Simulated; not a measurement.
**The cluster NbHO3: a spread of methods and bases**

How do the results and run time of the cluster NbHO3 respond when the settings are drawn wide?

The runs use an electronic-structure code, Gaussian basis; the settings change from run to run.

1 further run of the same task is left out (set aside as unsound or not needed).

**1. The relaxed structure**

The structure was relaxed beforehand with B3LYP-D4 in a triple-zeta def2 set. Nb takes a core potential in def2 sets; no spin-orbit term is included.

5 atoms, charge 0, spin multiplicity 1.

Atoms are counted from 1 here; the program's logs count them from 0.

Bond lengths: Nb1–O2 1.724 Å, Nb1–O3 1.726 Å, Nb1–O4 1.931 Å, O4–H5 0.960 Å. Angles: O2–Nb1–O3 108.5°, O2–Nb1–O4 114.4°, O3–Nb1–O4 112.9°, Nb1–O4–H5 134.1°.

**2. B2GP-PLYP/def2-SVPD**

Options: atoms shaken by 0.03 Å, relativity set to scalar.

in.yaml

```yaml
crystal:
  periodic: [false, false, false]
  atoms:
    - {symbol: Nb, position_ang: [0.595689, -0.301486, 0.065085]}
    - {symbol: O, position_ang: [0.389079, -0.527835, 1.741061]}
    - {symbol: O, position_ang: [0.506350, -1.817443, -0.751940]}
    - {symbol: O, position_ang: [-0.518698, 1.034938, -0.675178]}
    - {symbol: H, position_ang: [-1.220853, 1.631918, -0.349799]}
basis:
  gaussian: {orbitals: def2-SVPD}
hamiltonian: {xc: {name: B2GP-PLYP}, pseudopotentials: {relativity: scalar}}
```

The run is started by

```sh
$ dft run in.yaml --threads 2 --pin off --events-out ev --progress --plain --max-ram 4352MiB
```

Output:

```text
Functional definition: B2GP-PLYP
  name "B2GP-PLYP"
  cite "Karton, Tarnopolsky, Lamère, Schatz & Martin, J. Phys. Chem. A 112, 12868 (2008) doi:10.1021/jp801805p"
  cite "Becke, Phys. Rev. A 38, 3098 (1988) doi:10.1103/PhysRevA.38.3098"
  cite "Lee, Yang & Parr, Phys. Rev. B 37, 785 (1988) doi:10.1103/PhysRevB.37.785"
  parameter a = 0.65
  parameter c = 0.36
  exchange = (1 - a)*b88_x + a*exact_x
  correlation = (1 - c)*lyp_c + c*(mp2_os + mp2_ss)
1069 factors; integrals over basis functions are off by at most 9.4e-4 eV
mean field evaluation 1: about -7671.1491 eV, gradient 9.6e1 eV
mean field evaluation 2: about -7671.3298 eV, gradient 9.6e1 eV
mean field evaluation 4: about -7686.8739 eV, gradient 3.3e1 eV
mean field evaluation 8: about -7689.0682 eV, gradient 1.6e0 eV
mean field evaluation 16: about -7689.1160 eV, gradient 5.8e-3 eV
mean field evaluation 32: about -7653.3334 eV, gradient 4.3e1 eV
mean field evaluation 64: about -7689.1133 eV, gradient 6.7e-1 eV
mean field -7689.11604574 eV, -282.5698028110 hartree, gradient 8.9e-6 eV, S^2 0.000000; 2 other end points of the search recorded, 0 dependent functions left out
3 core orbitals not correlated: weight in the atoms' cores, before any rotation towards them, 1.000 or more for the frozen orbitals, at most 0.000 for the correlated occupied ones
reference -7689.11616435 eV, -282.5698071697 hartree; 16, 16 occupied and 92, 92 virtual orbitals, 1069 factors
second order -31.65054927 eV of doubles, -0.00000000 eV of singles
Total energy: -7700.51036209 eV, -282.9885362133 hartree
Relativity: scalar
```

It took 4.4 s on 2 threads of Arm Neoverse V2, shared host.

**3. PBE-QIDH/def2-mTZVPP**

Set apart from the defaults: unrestricted orbitals.

in.yaml

```yaml
crystal:
  periodic: [false, false, false]
  atoms:
    - {symbol: Nb, position_ang: [0.667548, -0.297921, 0.052123]}
    - {symbol: O, position_ang: [0.450854, -0.567260, 1.741594]}
    - {symbol: O, position_ang: [0.545348, -1.813409, -0.764280]}
    - {symbol: O, position_ang: [-0.490853, 1.054199, -0.696035]}
    - {symbol: H, position_ang: [-1.172887, 1.624401, -0.333402]}
basis:
  gaussian: {orbitals: def2-mTZVPP}
magnetization: {spin_polarized: true, initial_magnetization: 0}
hamiltonian: {xc: {name: PBE-QIDH}}
scf: {omitted_lower_state_checks: [starts]}
```

Same command.

Output (excerpt; [...] marks lines left out):

```text
Functional definition: PBE-QIDH
  name "PBE-QIDH"
  cite "Brémond, Sancho-García, Pérez-Jiménez & Adamo, J. Chem. Phys. 141, 031101 (2014) doi:10.1063/1.4890314"
  cite "Perdew, Burke & Ernzerhof, Phys. Rev. Lett. 77, 3865 (1996) doi:10.1103/PhysRevLett.77.3865"
[...]
1076 factors; integrals over basis functions are off by at most 3.6e-4 eV
[...]
mean field -7690.94320737 eV, -282.6369497623 hartree, gradient 6.1e-6 eV, S^2 0.000000; 0 other end points of the search recorded, 0 dependent functions left out
3 core orbitals not correlated: weight in the atoms' cores, before any rotation towards them, 1.000 or more for the frozen orbitals, at most 0.000 for the correlated occupied ones
reference -7690.94323060 eV, -282.6369506160 hartree; 16, 16 occupied and 91, 91 virtual orbitals, 1076 factors
second order -31.75978202 eV of doubles, -0.00000000 eV of singles
Total energy: -7701.52982461 eV, -283.0260007698 hartree
Checks for a lower state left out: starts
```

It took 3.6 s on 2 threads of Arm Neoverse V2, shared host.

⟨S²⟩ 0.000.

**4. r2SCANh/def2-SVPD**

Options: multiplicity 3, atoms shaken by 0.03 Å, a point charge of 1.00 e beside it.

in.yaml

```yaml
crystal:
  periodic: [false, false, false]
  atoms:
    - {symbol: Nb, position_ang: [0.670694, -0.292727, 0.095496]}
    - {symbol: O, position_ang: [0.424029, -0.537175, 1.814101]}
    - {symbol: O, position_ang: [0.513217, -1.865607, -0.784227]}
    - {symbol: O, position_ang: [-0.480242, 1.095226, -0.730795]}
    - {symbol: H, position_ang: [-1.096215, 1.627145, -0.358134]}
basis:
  gaussian: {orbitals: def2-SVPD, point_charges: [{charge: 1.00, position_ang: [3.870, 0.665, -0.249]}]}
magnetization: {spin_polarized: true, initial_magnetization: 2}
hamiltonian: {xc: {name: r2SCANh}}
output: {forces: true}
```

The command is unchanged.

Output (excerpt; [...] marks lines left out):

```text
Functional definition: r2SCANh
  name "r2SCANh"
  cite "Bursch, Neugebauer, Ehlert & Grimme, J. Chem. Phys. 156, 134105 (2022) doi:10.1063/5.0086040"
  cite "Furness, Kaplan, Ning, Perdew & Sun, J. Phys. Chem. Lett. 11, 8208 (2020) doi:10.1021/acs.jpclett.0c02405"
  cite "Furness, Kaplan, Ning, Perdew & Sun, J. Phys. Chem. Lett. 11, 9248 (2020) doi:10.1021/acs.jpclett.0c03077"
  parent r2scan
[...]
896 factors; their error is unknown
[...]
mean field -7701.59881042 eV, -283.0285359516 hartree, gradient 6.3e-6 eV, S^2 2.032488; 4 other end points of the search recorded, 0 dependent functions left out
[...]
reference -7701.59883794 eV, -283.0285369631 hartree; 20, 18 occupied and 91, 93 virtual orbitals, 896 factors
Total energy: -7701.59883794 eV, -283.0285369631 hartree
Atom 0 at     0.670694    -0.292727     0.095496 Å, force    -1.345623     2.282983     0.458696 eV/Å
Atom 1 at     0.424029    -0.537175     1.814101 Å, force     0.395864     0.064878    -1.760386 eV/Å
Atom 2 at     0.513217    -1.865607    -0.784227 Å, force     0.126545    -0.349446     0.057939 eV/Å
Atom 3 at    -0.480242     1.095226    -0.730795 Å, force     4.856893    -4.565795    -0.691622 eV/Å
Atom 4 at    -1.096215     1.627145    -0.358134 Å, force    -3.266420     2.832822     1.834616 eV/Å
Dipole moment:    -0.866965     0.095641     0.016587 e Å
```

It took 12 s on 2 threads of Arm Neoverse V2, shared host.

Largest force 6.702 eV/Å, dipole 4.19 D, ⟨S²⟩ 2.032.

**5. r2SCAN0/def2-mTZVPP**

This run has coordinates scaled by 1.05, D3(BJ) dispersion.

in.yaml

```yaml
crystal:
  periodic: [false, false, false]
  atoms:
    - {symbol: Nb, position_ang: [0.700926, -0.312817, 0.054729]}
    - {symbol: O, position_ang: [0.473397, -0.595623, 1.828674]}
    - {symbol: O, position_ang: [0.572615, -1.904079, -0.802494]}
    - {symbol: O, position_ang: [-0.515395, 1.106909, -0.730837]}
    - {symbol: H, position_ang: [-1.231532, 1.705621, -0.350072]}
basis:
  gaussian: {orbitals: def2-mTZVPP}
hamiltonian: {xc: {name: r2SCAN0}, dispersion: d3bj}
scf: {omitted_lower_state_checks: [starts]}
```

The command is unchanged.

Output (excerpt; [...] marks lines left out):

```text
Warning: the engine holds no damping parameters fitted to this dispersion correction and functional, so the run takes those fitted to r2scan0 beside the three-body term, which d3bj leaves out (hamiltonian.dispersion, under Limitations)
Functional definition: r2SCAN0
  name "r2SCAN0"
  cite "Bursch, Neugebauer, Ehlert & Grimme, J. Chem. Phys. 156, 134105 (2022) doi:10.1063/5.0086040"
  cite "Furness, Kaplan, Ning, Perdew & Sun, J. Phys. Chem. Lett. 11, 8208 (2020) doi:10.1021/acs.jpclett.0c02405"
  cite "Furness, Kaplan, Ning, Perdew & Sun, J. Phys. Chem. Lett. 11, 9248 (2020) doi:10.1021/acs.jpclett.0c03077"
  parent r2scan
[...]
882 factors; their error is unknown
[...]
mean field -7707.80220565 eV, -283.2565065216 hartree, gradient 2.5e-5 eV, S^2 0.000000; 0 other end points of the search recorded, 0 dependent functions left out
reference -7707.80222885 eV, -283.2565073741 hartree; 19, 19 occupied and 91, 91 virtual orbitals, 882 factors
Total energy: -7707.82837817 eV, -283.2574683441 hartree
Checks for a lower state left out: starts
```

It took 2.6 s on 2 threads of Arm Neoverse V2, shared host.

**6. The runs in one table**

| level | charge | multiplicity | geometry | functions | energy (eV) | time |
| --- | --- | --- | --- | --- | --- | --- |
| B2GP-PLYP/def2-SVPD | 0 | 1 | shaken | 111 | -7700.510 | 4.4 s |
| PBE-QIDH/def2-mTZVPP | 0 | 1 | relaxed | 110 | -7701.530 | 3.6 s |
| r2SCANh/def2-SVPD | 0 | 3 | shaken, point charge | 111 | -7701.599 | 12 s |
| r2SCAN0/def2-mTZVPP | 0 | 1 | scaled | 110 | -7707.828 | 2.6 s |

**7. Results**

| quantity | value |
| --- | --- |
| runs | 4 |
| quickest | r2SCAN0/def2-mTZVPP, 2.6 s |
| slowest | r2SCANh/def2-SVPD, 12 s |

The runs differ in state or geometry as well as level, so their energies can't be set against each other. Run time spans a factor of 4, from r2SCAN0/def2-mTZVPP to r2SCANh/def2-SVPD. The jobs differ in tasks and options as well as level.
